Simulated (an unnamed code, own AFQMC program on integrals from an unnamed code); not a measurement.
# RuGe (quintet): AFQMC on the coupled-cluster ladder, def2-SVP, part 2 of 2

unnamed code, Gaussian basis, and an in-house AFQMC program on its integrals; all values are calculated; def2-SVP, frozen cores. Earlier steps stand in the parts before.

## Step 12: CCSD(T) on ROHF

Contents of in.yaml:

```yaml
crystal:
  periodic: [false, false, false]
  atoms:
    - {symbol: Ru, position_ang: [0.000000, 0.000000, 0.000000]}
    - {symbol: Ge, position_ang: [0.000000, 0.000000, 2.274400]}
basis:
  gaussian: {orbitals: def2-SVP}
magnetization: {spin_polarized: false, initial_magnetization: 4}
correlation: {method: ccsd_t, electrons: outside_noble_gas, hamiltonian_folder: ham}
```

Command:

```bash
$ dft run in.yaml --threads 1 --pin off --events-out ev --progress --plain --max-ram 16896MiB --backend cuda --devices 0, --max-vram 18GiB
```

Log, cut to the lines that bear on the results:

```text
Functional definition: HF
  name "HF"
  cite "Fock, Z. Phys. 61, 126 (1930) doi:10.1007/BF01340294"
  parent pbe
[...]
648 factors; integrals over basis functions are off by at most 6.3e-4 eV
[...]
mean field -59025.29188121 eV, -2169.1394678547 hartree, gradient 1.5e-6 eV, S^2 6.000000; 41 other end points of the search recorded, 0 dependent functions left out
[...]
determinant -59025.29188121 eV, -2169.1394678547 hartree, with singles and doubles -59032.28687565 eV, -2169.3965291589 hartree
determinant -59025.29169480 eV, -2169.1394610042 hartree, with singles and doubles -59032.28728147 eV, -2169.3965440724 hartree
determinant -59025.28566342 eV, -2169.1392393551 hartree, with singles and doubles -59032.31562770 eV, -2169.3975857774 hartree
determinant -59024.94855367 eV, -2169.1268508002 hartree, with singles and doubles -59031.65640463 eV, -2169.3733597763 hartree
[...]
determinant -59025.29169480 eV, -2169.1394610042 hartree, with singles and doubles -59032.36941128 eV, -2169.3995622875 hartree
determinant -59025.28566342 eV, -2169.1392393551 hartree, with singles and doubles -59032.38005898 eV, -2169.3999535831 hartree
determinant -59024.81745217 eV, -2169.1220329091 hartree, with singles and doubles -59031.81969487 eV, -2169.3793605819 hartree
unrestricted determinant -59025.79665413 eV, -2169.1580179172 hartree, S^2 6.5978
18 core orbitals not correlated: weight in the atoms' cores, before any rotation towards them, 0.999 or more for the frozen orbitals, at most 0.000 for the correlated occupied ones
reference -59025.28566342 eV, -2169.1392393551 hartree; 8, 4 occupied and 37, 41 virtual orbitals, 648 factors
second order -6.23462015 eV of doubles, -0.10439811 eV of singles
cycle   1  -7.09440249 eV  change   -6.9e-6 eV  update   4.8e-6
cycle   2  -7.09440479 eV  change   -2.3e-6 eV  update   3.7e-6
perturbative correction -0.42420525 eV, -0.0155892554 hartree
Total energy: -59032.80427346 eV, -2169.4155431779 hartree
```

Wall time 2.3 min (1 × NVIDIA H100 80GB HBM3 with 1 thread of AMD EPYC 7R13 (Zen 3), shared host); peak host memory 1.6 GiB.

From the report: correlation -7.5186 eV; T1 0.100; largest double amplitude 0.07.

This run also writes the integrals to the folder ham.

## Step 13: CCSDT(Q) on ROHF

in.yaml, as its differences from that of step 12:

```diff
@@ -8,2 +8,2 @@
 magnetization: {spin_polarized: false, initial_magnetization: 4}
-correlation: {method: ccsd_t, electrons: outside_noble_gas, hamiltonian_folder: ham}
+correlation: {method: ccsdt_q, electrons: outside_noble_gas}
```

The command is unchanged.

Log, cut to the lines that bear on the results:

```text
Functional definition: HF
  name "HF"
  cite "Fock, Z. Phys. 61, 126 (1930) doi:10.1007/BF01340294"
  parent pbe
[...]
1048 factors; integrals over basis functions are off by at most 1.2e-7 eV
[...]
mean field -59025.29201867 eV, -2169.1394729062 hartree, gradient 7.6e-10 eV, S^2 6.000000; 40 other end points of the search recorded, 0 dependent functions left out
[...]
determinant -59025.29201867 eV, -2169.1394729062 hartree, with singles and doubles -59032.28699470 eV, -2169.3965335340 hartree
determinant -59025.29183221 eV, -2169.1394660538 hartree, with singles and doubles -59032.28740019 eV, -2169.3965484355 hartree
determinant -59025.28580180 eV, -2169.1392444406 hartree, with singles and doubles -59032.31574462 eV, -2169.3975900742 hartree
determinant -59024.94868483 eV, -2169.1268556202 hartree, with singles and doubles -59031.65647907 eV, -2169.3733625120 hartree
[...]
determinant -59025.29183221 eV, -2169.1394660538 hartree, with singles and doubles -59032.36952886 eV, -2169.3995666085 hartree
determinant -59025.28580180 eV, -2169.1392444406 hartree, with singles and doubles -59032.38017624 eV, -2169.3999578923 hartree
determinant -59024.81758244 eV, -2169.1220376963 hartree, with singles and doubles -59031.81980937 eV, -2169.3793647899 hartree
unrestricted determinant -59025.79679509 eV, -2169.1580230977 hartree, S^2 6.5978
18 core orbitals not correlated: weight in the atoms' cores, before any rotation towards them, 0.999 or more for the frozen orbitals, at most 0.000 for the correlated occupied ones
reference -59025.28580180 eV, -2169.1392444406 hartree; 8, 4 occupied and 37, 41 virtual orbitals, 1048 factors
second order -6.23460815 eV of doubles, -0.10439810 eV of singles
cycle   1  -6.38373058 eV  change   -4.1e-2 eV  update   1.6e-1
[...]
cycle  34  -7.58281731 eV  change    1.3e-6 eV  update   1.3e-6
perturbative correction -0.05203048 eV, -0.0019120849 hartree
Total energy: -59032.92064960 eV, -2169.4198199219 hartree
```

It took 2.3 min on 1 × NVIDIA H100 80GB HBM3 with 1 thread of AMD EPYC 7R13 (Zen 3), shared host; peak host memory 1.6 GiB.

From the report: correlation -7.6348 eV; T1 0.111; largest double amplitude 0.12.

## Step 14: Phaseless AFQMC, single-determinant trial on ROHF

It reads the integrals that the CCSD(T) run on this determinant wrote.

Command:

```bash
$ afqmc ham --method phaseless --trial hf --walkers 4000 --populations 20 --least-time 40 --time-step 0.005 --steps-per-block 20 --equilibration-blocks 160 --max-blocks 4000 --target-error 0.0010500000000000002 --factor-cut 1e-05 --start spin_pure --seed 9144 --taylor-order 6
```

Log:

```text
orbitals 45  electrons 8 4  factors 391 of 648
reference energy -2169.13923936 Eh
CCSD correlation -0.26071489 Eh in 21 cycles, weight of the determinant in the CISD state 0.6702
energy of the start -2169.139257 Eh
 block  time / (1/Eh)  mean weight  energy / Eh
     1     0.100  1.0013  -2169.192504
     2     0.200  1.0017  -2169.230830
     3     0.300  1.0018  -2169.258860
     4     0.400  1.0012  -2169.281203
     5     0.500  1.0010  -2169.297557
     6     0.600  1.0012  -2169.310838
     7     0.700  1.0007  -2169.319217
     8     0.800  1.0006  -2169.327128
     9     0.900  1.0006  -2169.335439
    10     1.000  1.0005  -2169.342029
    13     1.300  1.0000  -2169.356943
    19     1.900  1.0000  -2169.375769
    25     2.500  0.9998  -2169.383322
    31     3.100  1.0000  -2169.389511
    37     3.700  1.0001  -2169.395911
    43     4.300  1.0000  -2169.395925
    49     4.900  1.0000  -2169.398392
    55     5.500  1.0005  -2169.402713
    61     6.100  0.9997  -2169.403887
    67     6.700  0.9998  -2169.398319
    73     7.300  1.0001  -2169.402860
    79     7.900  1.0001  -2169.405515
    85     8.500  1.0002  -2169.404737
    91     9.100  1.0002  -2169.413615
    97     9.700  1.0002  -2169.407784
   103    10.300  0.9998  -2169.407379
   109    10.900  1.0000  -2169.405523
   115    11.500  0.9999  -2169.407327
   121    12.100  1.0000  -2169.412437
   127    12.700  0.9995  -2169.417912
   133    13.300  0.9999  -2169.409920
   139    13.900  1.0001  -2169.409836
   145    14.500  0.9999  -2169.412706
   151    15.100  1.0000  -2169.406800
   157    15.700  0.9998  -2169.409458
   163    16.300  1.0007  -2169.408902
   169    16.900  1.0001  -2169.406649
   175    17.500  0.9996  -2169.412063
   181    18.100  1.0001  -2169.404095
   187    18.700  1.0003  -2169.404775
   193    19.300  1.0001  -2169.408477
   199    19.900  1.0001  -2169.411307
   205    20.500  0.9999  -2169.408273
   211    21.100  0.9999  -2169.403425
   217    21.700  0.9997  -2169.411499
   223    22.300  0.9995  -2169.407849
   229    22.900  0.9994  -2169.402204
   235    23.500  0.9999  -2169.403866
   241    24.100  1.0000  -2169.411707
   247    24.700  1.0003  -2169.411713
   253    25.300  0.9995  -2169.416198
   259    25.900  1.0002  -2169.411543
   265    26.500  1.0004  -2169.410834
   271    27.100  1.0001  -2169.405665
   277    27.700  1.0001  -2169.411747
error from the spread of 20 populations
energy -2169.408895 +/- 0.001158 Eh
```

Energy -59032.6234 ± 0.0315 eV. Caveats: constraint bias not in the error.

## Step 15: AFQMC on the ladder

On the UHF determinant, counted from CCSDT(Q) (a yardstick, not exact):

```tsv
level	energy (eV)	from CCSDT(Q) (kJ/mol)	statistical error (kJ/mol)
HF	-59025.7392	+697.3	
MP2	-59031.6293	+129.0	
CCSD	-59032.4164	+53.1	
CCSD(T)	-59032.8164	+14.5	
CCSDT(Q)	-59032.9664	0.0	
Phaseless AFQMC, single-determinant trial, step 0.005, 4000 walkers	-59032.6515	+30.4	2.5
```

On the ROHF determinant, counted from CCSDT(Q) (a yardstick, not exact):

```tsv
level	energy (eV)	from CCSDT(Q) (kJ/mol)	statistical error (kJ/mol)
HF	-59025.2857	+736.7	
MP2	-59031.6247	+125.0	
CCSD	-59032.3801	+52.2	
CCSD(T)	-59032.8043	+11.2	
CCSDT(Q)	-59032.9206	0.0	
Phaseless AFQMC, single-determinant trial, step 0.005, 4000 walkers	-59032.6234	+28.7	3.0
```

The functionals' totals stand on their own zeros and serve differences with other points: PBE -59082.557 eV; r2SCAN -59091.308 eV; PBE0 -59082.773 eV; B3LYP -59092.340 eV; wB97M-V -59084.323 eV; B2PLYP -59073.131 eV.

## Step 16: What came out

This closing draws on all 2 parts.

| quantity | value |
| --- | --- |
| CCSD(T) on UHF from CCSDT(Q) | +14.5 kJ/mol |
| Phaseless AFQMC, single-determinant trial on UHF from CCSDT(Q) | +30.4 ± 2.5 kJ/mol |
| CCSD(T) on ROHF from CCSDT(Q) | +11.2 kJ/mol |
| Phaseless AFQMC, single-determinant trial on ROHF from CCSDT(Q) | +28.7 ± 3.0 kJ/mol |

What this shows: Error bars are statistical and leave out the constraint, the time step and what remains of the start. Ru carries a core potential, and spin-orbit coupling is left out.
